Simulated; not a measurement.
# C₂H₉NOSi: one molecule under many settings, part 2 of 2

Gaussian basis; the settings change from run to run. The steps go on from the part before.

**7. r2SCAN50/cc-pVTZ**

Set apart from the defaults: unrestricted orbitals, D3(BJ) with three-body dispersion.

Contents of in.yaml:

```yaml
crystal:
  periodic: [false, false, false]
  atoms:
    - {symbol: C, position_ang: [-0.796521, 1.843291, 0.050161]}
    - {symbol: O, position_ang: [0.291573, 1.234090, 0.689676]}
    - {symbol: C, position_ang: [0.014863, -0.071334, 1.144874]}
    - {symbol: N, position_ang: [-0.219191, -1.043354, 0.121789]}
    - {symbol: Si, position_ang: [1.000016, -1.507819, -1.009805]}
    - {symbol: H, position_ang: [-0.502716, 2.864375, -0.192246]}
    - {symbol: H, position_ang: [-1.068902, 1.328447, -0.879588]}
    - {symbol: H, position_ang: [-1.679281, 1.874635, 0.705737]}
    - {symbol: H, position_ang: [-0.851791, -0.049459, 1.820723]}
    - {symbol: H, position_ang: [0.901216, -0.351700, 1.718854]}
    - {symbol: H, position_ang: [-1.184409, -1.142463, -0.148397]}
    - {symbol: H, position_ang: [2.252088, -1.737700, -0.243841]}
    - {symbol: H, position_ang: [1.290271, -0.512023, -2.080473]}
    - {symbol: H, position_ang: [0.539887, -2.758087, -1.668663]}
basis:
  gaussian: {orbitals: cc-pVTZ}
magnetization: {spin_polarized: true, initial_magnetization: 0}
hamiltonian: {xc: {name: r2SCAN50}, dispersion: d3bjatm}
output: {forces: true}
```

Started as:

```
> dft run in.yaml --threads 4 --pin off --events-out ev --progress --plain --max-ram 10444MiB
```

The program printed:

```text
Functional definition: r2SCAN50
  name "r2SCAN50"
  cite "Bursch, Neugebauer, Ehlert & Grimme, J. Chem. Phys. 156, 134105 (2022) doi:10.1063/5.0086040"
  cite "Furness, Kaplan, Ning, Perdew & Sun, J. Phys. Chem. Lett. 11, 8208 (2020) doi:10.1021/acs.jpclett.0c02405"
  cite "Furness, Kaplan, Ning, Perdew & Sun, J. Phys. Chem. Lett. 11, 9248 (2020) doi:10.1021/acs.jpclett.0c03077"
  parent r2scan
  parameter a = 0.5
  parameter k0 = 0.174
  parameter k1 = 0.065
  parameter a1 = 4.9479
  exchange = (1 - a)*r2scan_x(k0 = k0, k1 = k1, a1 = a1) + a*exact_x
  correlation = r2scan_c
1643 factors; their error is unknown
mean field evaluation 1: about -13627.8928 eV, gradient 3.4e1 eV
mean field evaluation 2: about -13628.4782 eV, gradient 3.1e1 eV
mean field evaluation 4: about -13632.3316 eV, gradient 1.1e0 eV
mean field evaluation 8: about -13632.4250 eV, gradient 2.8e-1 eV
mean field evaluation 16: about -13632.4252 eV, gradient 3.4e-5 eV
mean field -13632.42518622 eV, -500.9823852039 hartree, gradient 3.4e-5 eV, S^2 0.000000; 0 other end points of the search recorded, 0 dependent functions left out
the calculation of the forces begins
reference -13632.42519537 eV, -500.9823855403 hartree; 25, 25 occupied and 255, 255 virtual orbitals, 1643 factors
Total energy: -13632.52763213 eV, -500.9861500215 hartree
Atom 0 at    -0.796521     1.843291     0.050161 Å, force     0.112657    -0.045170     0.064216 eV/Å
Atom 1 at     0.291573     1.234090     0.689676 Å, force    -0.560741    -0.349699    -0.101747 eV/Å
Atom 2 at     0.014863    -0.071334     1.144874 Å, force     0.045525     0.162169    -0.003458 eV/Å
Atom 3 at    -0.219191    -1.043354     0.121789 Å, force    -0.193406     0.185111    -0.044918 eV/Å
Atom 4 at     1.000016    -1.507819    -1.009805 Å, force    -0.055494     0.016027     0.071708 eV/Å
Atom 5 at    -0.502716     2.864375    -0.192246 Å, force    -0.093049    -0.331142     0.081204 eV/Å
Atom 6 at    -1.068902     1.328447    -0.879588 Å, force     0.112707     0.144308     0.317341 eV/Å
Atom 7 at    -1.679281     1.874635     0.705737 Å, force     0.308238    -0.024190    -0.199264 eV/Å
Atom 8 at    -0.851791    -0.049459     1.820723 Å, force     0.296984     0.018657    -0.239189 eV/Å
Atom 9 at     0.901216    -0.351700     1.718854 Å, force    -0.296179     0.087001    -0.199322 eV/Å
Atom 10 at    -1.184409    -1.142463    -0.148397 Å, force     0.458108     0.070514     0.130682 eV/Å
Atom 11 at     2.252088    -1.737700    -0.243841 Å, force    -0.151109     0.028417    -0.093988 eV/Å
Atom 12 at     1.290271    -0.512023    -2.080473 Å, force    -0.045302    -0.114421     0.136896 eV/Å
Atom 13 at     0.539887    -2.758087    -1.668663 Å, force     0.061063     0.152416     0.079840 eV/Å
Dipole moment:    -0.401430    -0.010326     0.002737 e Å
```

It took 3.9 s on 4 threads of AMD EPYC 9R45, shared host; peak memory 1.1 GiB.

Largest force 0.669 eV/Å, dipole 1.93 D, ⟨S²⟩ 0.000.

**8. wB97X/cc-pVTZ**

Options: high accuracy.

in.yaml, as its differences from that of step 7:

```diff
@@ -19,4 +19,4 @@
   gaussian: {orbitals: cc-pVTZ}
-magnetization: {spin_polarized: true, initial_magnetization: 0}
-hamiltonian: {xc: {name: r2SCAN50}, dispersion: d3bjatm}
+hamiltonian: {xc: {name: wB97X}}
+accuracy: high
 output: {forces: true}
```

Launched as before.

The program printed:

```text
Functional definition: wB97X
  name "wB97X"
  cite "Chai & Head-Gordon, J. Chem. Phys. 128, 084106 (2008) doi:10.1063/1.2834918"
  cite "Becke, J. Chem. Phys. 107, 8554 (1997) doi:10.1063/1.475007"
  parameter omega = 0.3/bohr
  parameter cx = 0.157706
  parameter cx1 = 0.726479
  parameter cx2 = 1.04760
  parameter cx3 = -5.70635
  parameter cx4 = 13.2794
  parameter css1 = -4.33879
  parameter css2 = 18.2308
  parameter css3 = -31.7430
  parameter css4 = 17.2901
  parameter cos1 = 2.37031
  parameter cos2 = -11.3995
  parameter cos3 = 6.58405
  parameter cos4 = -3.78132
  # The coefficients of nought are those of the uniform gas.
  exchange = spin_sum(e_x_unif_sr(omega)*poly(b97_u_x, 1 - cx, cx1, cx2, cx3, cx4)) + cx*exact_x_sr(omega)
      + exact_x_lr(omega)
  correlation = spin_sum(e_c_pw_same_spin*poly(b97_u_same, 1, css1, css2, css3, css4))
      + integral(e_c_pw_opposite_spin*poly(b97_u_opposite, 1, cos1, cos2, cos3, cos4))
5168 factors; integrals over basis functions are off by at most 1.3e-8 eV
565 factors; integrals over basis functions are off by at most 2.4e-9 eV
mean field evaluation 1: about -13631.4932 eV, gradient 5.0e1 eV
mean field evaluation 2: about -13632.4751 eV, gradient 4.6e1 eV
mean field evaluation 4: about -13636.1119 eV, gradient 1.7e0 eV
mean field evaluation 8: about -13636.2323 eV, gradient 1.5e-1 eV
mean field evaluation 16: about -13636.2324 eV, gradient 1.0e-4 eV
mean field -13636.23238373 eV, -501.1222971320 hartree, gradient 3.0e-8 eV, S^2 0.000000; 0 other end points of the search recorded, 0 dependent functions left out
the calculation of the forces begins
reference -13636.23237975 eV, -501.1222969856 hartree; 25, 25 occupied and 255, 255 virtual orbitals, 5168 factors
Total energy: -13636.23237975 eV, -501.1222969856 hartree
Atom 0 at    -0.796521     1.843291     0.050161 Å, force    -0.120981     0.126372    -0.079585 eV/Å
Atom 1 at     0.291573     1.234090     0.689676 Å, force     0.077701    -0.000773    -0.006427 eV/Å
Atom 2 at     0.014863    -0.071334     1.144874 Å, force     0.017457    -0.031861     0.233804 eV/Å
Atom 3 at    -0.219191    -1.043354     0.121789 Å, force    -0.189836    -0.030966    -0.049839 eV/Å
Atom 4 at     1.000016    -1.507819    -1.009805 Å, force     0.118820    -0.061477    -0.105395 eV/Å
Atom 5 at    -0.502716     2.864375    -0.192246 Å, force    -0.025317    -0.057439     0.011235 eV/Å
Atom 6 at    -1.068902     1.328447    -0.879588 Å, force     0.015408     0.018074     0.045959 eV/Å
Atom 7 at    -1.679281     1.874635     0.705737 Å, force     0.050554    -0.007346    -0.031355 eV/Å
Atom 8 at    -0.851791    -0.049459     1.820723 Å, force     0.047866     0.012684    -0.034324 eV/Å
Atom 9 at     0.901216    -0.351700     1.718854 Å, force    -0.046226     0.012023    -0.021148 eV/Å
Atom 10 at    -1.184409    -1.142463    -0.148397 Å, force     0.061022     0.007478     0.024801 eV/Å
Atom 11 at     2.252088    -1.737700    -0.243841 Å, force    -0.011840     0.004544    -0.012909 eV/Å
Atom 12 at     1.290271    -0.512023    -2.080473 Å, force    -0.009024    -0.012001     0.018585 eV/Å
Atom 13 at     0.539887    -2.758087    -1.668663 Å, force     0.014395     0.020687     0.006597 eV/Å
Dipole moment:    -0.395912    -0.005040     0.005330 e Å
```

Wall time 17 s (4 threads of AMD EPYC 9R45, shared host); peak memory 3.1 GiB.

Largest force 0.237 eV/Å, dipole 1.90 D.

**9. r2SCAN0/cc-pVDZ**

in.yaml, as its differences from that of step 8:

```diff
@@ -18,5 +18,4 @@
 basis:
-  gaussian: {orbitals: cc-pVTZ}
-hamiltonian: {xc: {name: wB97X}}
-accuracy: high
+  gaussian: {orbitals: cc-pVDZ}
+hamiltonian: {xc: {name: r2SCAN0}}
 output: {forces: true}
```

Launched as before.

The program printed:

```text
Functional definition: r2SCAN0
  name "r2SCAN0"
  cite "Bursch, Neugebauer, Ehlert & Grimme, J. Chem. Phys. 156, 134105 (2022) doi:10.1063/5.0086040"
  cite "Furness, Kaplan, Ning, Perdew & Sun, J. Phys. Chem. Lett. 11, 8208 (2020) doi:10.1021/acs.jpclett.0c02405"
  cite "Furness, Kaplan, Ning, Perdew & Sun, J. Phys. Chem. Lett. 11, 9248 (2020) doi:10.1021/acs.jpclett.0c03077"
  parent r2scan
  parameter a = 0.25
  parameter k0 = 0.174
  parameter k1 = 0.065
  parameter a1 = 4.9479
  exchange = (1 - a)*r2scan_x(k0 = k0, k1 = k1, a1 = a1) + a*exact_x
  correlation = r2scan_c
1094 factors; integrals over basis functions are off by at most 1.2e-3 eV
mean field evaluation 1: about -13625.3890 eV, gradient 4.9e1 eV
mean field evaluation 2: about -13623.3342 eV, gradient 5.7e1 eV
mean field evaluation 4: about -13630.3314 eV, gradient 2.0e0 eV
mean field evaluation 8: about -13630.6563 eV, gradient 1.8e-1 eV
mean field evaluation 16: about -13630.6563 eV, gradient 4.6e-5 eV
mean field -13630.65634635 eV, -500.9173815377 hartree, gradient 4.6e-5 eV, S^2 0.000000; 0 other end points of the search recorded, 0 dependent functions left out
the calculation of the forces begins
reference -13630.65635547 eV, -500.9173818727 hartree; 25, 25 occupied and 94, 94 virtual orbitals, 1094 factors
Total energy: -13630.65635547 eV, -500.9173818727 hartree
Atom 0 at    -0.796521     1.843291     0.050161 Å, force     0.135778    -0.130612     0.106079 eV/Å
Atom 1 at     0.291573     1.234090     0.689676 Å, force     0.044483    -0.031689    -0.011633 eV/Å
Atom 2 at     0.014863    -0.071334     1.144874 Å, force    -0.046384     0.136837    -0.152961 eV/Å
Atom 3 at    -0.219191    -1.043354     0.121789 Å, force    -0.274932     0.074097     0.435790 eV/Å
Atom 4 at     1.000016    -1.507819    -1.009805 Å, force     0.310573    -0.067324    -0.317241 eV/Å
Atom 5 at    -0.502716     2.864375    -0.192246 Å, force     0.042270     0.121257    -0.024298 eV/Å
Atom 6 at    -1.068902     1.328447    -0.879588 Å, force    -0.049537    -0.075184    -0.113003 eV/Å
Atom 7 at    -1.679281     1.874635     0.705737 Å, force    -0.117055     0.007874     0.071529 eV/Å
Atom 8 at    -0.851791    -0.049459     1.820723 Å, force    -0.107680    -0.009344     0.083901 eV/Å
Atom 9 at     0.901216    -0.351700     1.718854 Å, force     0.103572    -0.009225     0.058757 eV/Å
Atom 10 at    -1.184409    -1.142463    -0.148397 Å, force    -0.131140     0.023940    -0.059837 eV/Å
Atom 11 at     2.252088    -1.737700    -0.243841 Å, force     0.082561    -0.017869     0.055967 eV/Å
Atom 12 at     1.290271    -0.512023    -2.080473 Å, force     0.032826     0.070623    -0.094791 eV/Å
Atom 13 at     0.539887    -2.758087    -1.668663 Å, force    -0.025335    -0.093382    -0.038258 eV/Å
Dipole moment:    -0.400150    -0.013208     0.006309 e Å
```

It took 1.1 s on 4 threads of AMD EPYC 9R45, shared host; peak memory 0.64 GiB.

Largest force 0.521 eV/Å, dipole 1.92 D.

**10. BLYP/def2-SVPD**

Options: coordinates scaled by 0.96.

Contents of in.yaml:

```yaml
crystal:
  periodic: [false, false, false]
  atoms:
    - {symbol: C, position_ang: [-0.764660, 1.769559, 0.048155]}
    - {symbol: O, position_ang: [0.279910, 1.184727, 0.662088]}
    - {symbol: C, position_ang: [0.014269, -0.068481, 1.099079]}
    - {symbol: N, position_ang: [-0.210424, -1.001620, 0.116917]}
    - {symbol: Si, position_ang: [0.960016, -1.447506, -0.969413]}
    - {symbol: H, position_ang: [-0.482608, 2.749800, -0.184556]}
    - {symbol: H, position_ang: [-1.026145, 1.275309, -0.844404]}
    - {symbol: H, position_ang: [-1.612110, 1.799650, 0.677507]}
    - {symbol: H, position_ang: [-0.817720, -0.047481, 1.747894]}
    - {symbol: H, position_ang: [0.865167, -0.337632, 1.650099]}
    - {symbol: H, position_ang: [-1.137033, -1.096764, -0.142461]}
    - {symbol: H, position_ang: [2.162004, -1.668192, -0.234087]}
    - {symbol: H, position_ang: [1.238660, -0.491542, -1.997254]}
    - {symbol: H, position_ang: [0.518291, -2.647764, -1.601916]}
basis:
  gaussian: {orbitals: def2-SVPD}
hamiltonian: {xc: {name: BLYP}}
output: {forces: true}
```

Launched as before.

The program printed:

```text
Functional definition: BLYP
  name "BLYP"
  cite "Becke, Phys. Rev. A 38, 3098 (1988) doi:10.1103/PhysRevA.38.3098"
  cite "Lee, Yang & Parr, Phys. Rev. B 37, 785 (1988) doi:10.1103/PhysRevB.37.785"
  parameter beta = 0.0042
  parameter a = 0.04918
  parameter b = 0.132
  parameter c = 0.2533
  parameter d = 0.349
  exchange = b88_x(beta = beta)
  correlation = lyp_c(a = a, b = b, c = c, d = d)
1502 factors; their error is unknown
mean field evaluation 1: about -13612.0167 eV, gradient 7.8e1 eV
mean field evaluation 2: about -13567.5822 eV, gradient 1.6e2 eV
mean field evaluation 4: about -13625.1554 eV, gradient 1.4e1 eV
mean field evaluation 8: about -13625.4756 eV, gradient 2.1e-1 eV
mean field evaluation 16: about -13625.4057 eV, gradient 2.1e-3 eV
mean field -13625.40565748 eV, -500.7244222808 hartree, gradient 3.2e-5 eV, S^2 0.000000; 0 other end points of the search recorded, 0 dependent functions left out
the calculation of the forces begins
reference -13625.40604804 eV, -500.7244366335 hartree; 25, 25 occupied and 154, 154 virtual orbitals, 1502 factors
Total energy: -13625.40604804 eV, -500.7244366335 hartree
Atom 0 at    -0.764660     1.769559     0.048155 Å, force    -0.518194     0.685146    -0.461009 eV/Å
Atom 1 at     0.279910     1.184727     0.662088 Å, force     2.826821     1.577916     0.453013 eV/Å
Atom 2 at     0.014269    -0.068481     1.099079 Å, force     0.207324    -0.350400     1.173582 eV/Å
Atom 3 at    -0.210424    -1.001620     0.116917 Å, force    -0.396876    -1.016013     0.378847 eV/Å
Atom 4 at     0.960016    -1.447506    -0.969413 Å, force     1.304770    -0.663537    -1.344847 eV/Å
Atom 5 at    -0.482608     2.749800    -0.184556 Å, force     0.439600     2.142547    -0.584682 eV/Å
Atom 6 at    -1.026145     1.275309    -0.844404 Å, force    -0.647211    -0.929991    -1.903553 eV/Å
Atom 7 at    -1.612110     1.799650     0.677507 Å, force    -1.824793     0.117231     1.243915 eV/Å
Atom 8 at    -0.817720    -0.047481     1.747894 Å, force    -1.694769     0.021273     1.483637 eV/Å
Atom 9 at     0.865167    -0.337632     1.650099 Å, force     1.736402    -0.636621     1.335917 eV/Å
Atom 10 at    -1.137033    -1.096764    -0.142461 Å, force    -2.621643    -0.435714    -0.717891 eV/Å
Atom 11 at     2.162004    -1.668192    -0.234087 Å, force     1.278047    -0.233962     0.730171 eV/Å
Atom 12 at     1.238660    -0.491542    -1.997254 Å, force     0.323714     0.972115    -1.085194 eV/Å
Atom 13 at     0.518291    -2.647764    -1.601916 Å, force    -0.413192    -1.249990    -0.701906 eV/Å
Dipole moment:    -0.378252     0.002889     0.011132 e Å
```

Wall time 0.95 s (4 threads of AMD EPYC 9R45, shared host); peak memory 0.64 GiB.

Largest force 3.269 eV/Å, dipole 1.82 D.

**11. The runs in one table**

```
            level  charge  multiplicity               geometry  functions  energy (eV)    time
  wPBEh/def2-SVPD      -1             2                 shaken        179   -13617.190     8 s
  rPW86-PBE/6-31G       0             1  relaxed, point charge         67   -13652.078  0.65 s
wB97X/aug-cc-pVDZ      -1             2                relaxed        200   -13633.551    34 s
 LC-wPBE/def2-SVP       0             1                relaxed        119   -13640.419  0.75 s
     HSE06/STO-3G       0             1                relaxed         38   -13460.460  0.35 s
 r2SCAN50/cc-pVTZ       0             1                relaxed        280   -13632.528   3.9 s
    wB97X/cc-pVTZ       0             1                relaxed        280   -13636.232    17 s
  r2SCAN0/cc-pVDZ       0             1                relaxed        119   -13630.656   1.1 s
   BLYP/def2-SVPD       0             1                 scaled        179   -13625.406  0.95 s
```

**12. What came out**

What follows sums up all 2 parts.

| quantity | value |
| --- | --- |
| runs | 9 |
| quickest | HSE06/STO-3G, 0.35 s |
| slowest | wB97X/aug-cc-pVDZ, 34 s |
| spread of total energies, same state and geometry | 180.0 eV |
| dipole, same state and geometry | 1.45 to 2.03 D |

Run time spans a factor of 96, from HSE06/STO-3G to wB97X/aug-cc-pVDZ. The jobs differ in tasks and options as well as level. The totals spread over 180 eV; they can't be compared across methods or bases. Some of these runs are scalar-relativistic and others not, which shifts the totals of all-electron atoms past neon by several eV an atom and more; core potentials, where a basis has them, take the core out of the total altogether. At the PBE0-D4/def2-TZVP geometry and in the same state, the sound runs without point charges leave forces up to 3.40 eV/Å (HSE06/STO-3G). At that geometry and state the dipole changes by 39 % between the lowest and highest value.
